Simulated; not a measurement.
**Molecular dynamics of RbHSeO4**

Input file:

```yaml
accuracy: low
crystal:
  lattice:
    - [4.568751, 0.0, 0.0]
    - [0.0, 7.47748, 0.0]
    - [0.0, 0.0, 12.852844]
  atoms:
    - { symbol: Rb, position: [0.81951989, 0.50847287, 0.85505943] }
    - { symbol: Rb, position: [0.28316409, 0.97531843, 0.63542845] }
    - { symbol: Rb, position: [0.66648986, 0.55394097, 0.3868697] }
    - { symbol: Rb, position: [0.41383536, 0.0535885, 0.12381515] }
    - { symbol: H, position: [0.2683529, 0.86230348, 0.8757755] }
    - { symbol: H, position: [0.7016266, 0.30762974, 0.64320196] }
    - { symbol: H, position: [0.1903851, 0.14531639, 0.37537601] }
    - { symbol: H, position: [0.82983032, 0.74193806, 0.14190485] }
    - { symbol: Se, position: [0.74528398, 1.00248725, 0.86877619] }
    - { symbol: Se, position: [0.26884598, 0.45777152, 0.61636068] }
    - { symbol: Se, position: [0.74760784, -0.0119238, 0.3747096] }
    - { symbol: Se, position: [0.22735278, 0.55483752, 0.1245057] }
    - { symbol: O, position: [0.57774027, 0.13057805, 0.79064896] }
    - { symbol: O, position: [0.42949103, 0.62760348, 0.69132035] }
    - { symbol: O, position: [0.90879251, 0.88594455, 0.27516495] }
    - { symbol: O, position: [0.0436784, 0.42719853, 0.2019914] }
    - { symbol: O, position: [0.88638515, 0.09893681, 0.97321409] }
    - { symbol: O, position: [0.12719894, 0.51841857, 0.50121059] }
    - { symbol: O, position: [0.59127392, 0.8774536, 0.47005224] }
    - { symbol: O, position: [0.35601458, 0.44344775, 0.02314725] }
    - { symbol: O, position: [0.9797819, 0.85330951, 0.80871305] }
    - { symbol: O, position: [0.04244459, 0.3339184, 0.68568281] }
    - { symbol: O, position: [0.53891247, 0.15033708, 0.3278606] }
    - { symbol: O, position: [0.45833788, 0.69389369, 0.18070887] }
    - { symbol: O, position: [0.48883995, 0.83957909, 0.91580614] }
    - { symbol: O, position: [0.55071931, 0.30359683, 0.58181709] }
    - { symbol: O, position: [0.0269839, 0.11317056, 0.42920675] }
    - { symbol: O, position: [0.97588674, 0.73393795, 0.08287663] }
basis:
  ecutwfc: 420.0
kpoints:
  mp_grid: { grid: [2, 1, 1] }
hamiltonian:
  xc: pbe
scf:
  occupations: { method: fermi_dirac, width: 0.05 }
  lower_state_search: "off"
md:
  timestep: 0.75
  n_steps: 210
  ensemble: nvt_nose_hoover
  temperature: 1170.0
  initial_velocities: maxwell_boltzmann
  seed: 441504
  nose_hoover: { tau: 50.0, chain_length: 3 }
```

Run as:

```bash
$ dft run input.yaml --threads 1 --pin off --max-ram 3072MiB --backend cpu --events-out ev --progress --plain --runs-dir out
```

It goes on from the last frame of an earlier run, with new velocities.

Output, in part (step lines):

```
md step     0: t =     0.00 fs  T =  1170.0 K  F+E_penalty+E_count = -44077.15493789 eV  E_kin = 4.083323 eV  conserved = -44073.07161453 eV  (10 SCF iters)
md step     1: t =     0.75 fs  T =  1196.2 K  F+E_penalty+E_count = -44077.24718600 eV  E_kin = 4.174746 eV  conserved = -44073.07243499 eV  (9 SCF iters)
md step     2: t =     1.50 fs  T =  1211.0 K  F+E_penalty+E_count = -44077.30081419 eV  E_kin = 4.226484 eV  conserved = -44073.07427939 eV  (10 SCF iters)
md step     3: t =     2.25 fs  T =  1207.4 K  F+E_penalty+E_count = -44077.29035820 eV  E_kin = 4.213853 eV  conserved = -44073.07634616 eV  (10 SCF iters)
md step     4: t =     3.00 fs  T =  1179.8 K  F+E_penalty+E_count = -44077.19310582 eV  E_kin = 4.117430 eV  conserved = -44073.07535487 eV  (10 SCF iters)
md step     5: t =     3.75 fs  T =  1136.2 K  F+E_penalty+E_count = -44077.03513973 eV  E_kin = 3.965433 eV  conserved = -44073.06921599 eV  (7 SCF iters)
md step     6: t =     4.50 fs  T =  1101.0 K  F+E_penalty+E_count = -44076.90851865 eV  E_kin = 3.842413 eV  conserved = -44073.06549954 eV  (5 SCF iters)
md step     7: t =     5.25 fs  T =  1086.6 K  F+E_penalty+E_count = -44076.86397506 eV  E_kin = 3.792395 eV  conserved = -44073.07095930 eV  (6 SCF iters)
[... lines left out ...]
md step   210: t =   157.50 fs  T =  1245.6 K  F+E_penalty+E_count = -44074.89042931 eV  E_kin = 4.347297 eV  conserved = -44073.06413712 eV  (10 SCF iters)
```

The steps, from the saved trajectory:

```tsv
time (fs)	T (K)	potential energy less start (eV)	conserved less start (meV/atom)
0.0	1170	0.000	0.00
5.2	1087	0.291	0.02
10.5	874	1.041	0.16
15.8	981	0.687	0.11
21.0	1106	0.288	0.05
26.2	1027	0.611	0.08
31.5	868	1.222	0.26
36.8	961	0.964	0.14
42.0	1220	0.154	-0.03
47.2	1120	0.621	-0.08
52.5	953	1.325	0.22
57.8	1119	0.879	0.03
63.0	1043	1.303	0.15
68.2	1225	0.822	-0.28
73.5	1256	0.918	0.01
78.8	1191	1.315	-0.05
84.0	1332	0.998	-0.09
89.2	1295	1.290	0.04
94.5	1236	1.614	-0.11
99.8	1129	2.102	0.21
105.0	1111	2.247	0.21
110.2	1141	2.222	0.23
115.5	1179	2.154	0.17
120.8	1047	2.662	0.00
126.0	1182	2.242	0.15
131.2	1144	2.424	0.31
136.5	1005	2.947	0.36
141.8	1069	2.758	0.26
147.0	1115	2.640	0.29
152.2	970	3.185	0.43
157.5	1246	2.265	0.27
```

The run went to its last step. The conserved energy stayed within 0.58 meV per atom of its start (net change 0.27 meV per atom), so the integration is sound. A run of 0.16 ps of so small a system gives no equilibrium averages. Limits of this set-up: coarse k mesh, low accuracy level.

Mean squared displacements from the first frame to the last, about the centre of mass: Rb 0.50 Å², H 1.64 Å², Se 0.39 Å², O 0.36 Å².

Last frame:

```xyz
28
Lattice="4.5688 0.0000 0.0000 0.0000 7.4775 0.0000 0.0000 0.0000 12.8528" Properties=species:S:1:pos:R:3
Rb 3.805 3.486 11.731
Rb 0.485 6.791 7.692
Rb 3.244 4.112 4.691
Rb 1.624 0.556 1.642
H 0.703 6.343 10.979
H 5.220 1.964 9.302
H 1.117 1.919 4.841
H 3.987 5.485 1.407
Se 2.984 7.457 11.165
Se 1.796 3.238 7.928
Se 3.753 0.814 4.745
Se 1.151 3.925 1.706
O 2.485 1.085 10.017
O 2.182 4.051 9.457
O 4.202 7.415 3.506
O 0.344 2.944 2.700
O 3.771 0.559 12.514
O 1.186 4.268 6.792
O 3.276 7.225 5.886
O 1.837 3.208 0.351
O 4.089 6.335 10.296
O 0.129 2.300 8.548
O 2.550 1.749 4.079
O 2.254 4.810 2.406
O 1.820 6.366 11.632
O 2.628 2.061 7.151
O 0.362 1.918 5.422
O 4.652 5.189 0.881
```

The run took 19 min on 1 thread of Arm Neoverse V2, on a shared host, peak memory 0.73 GiB.
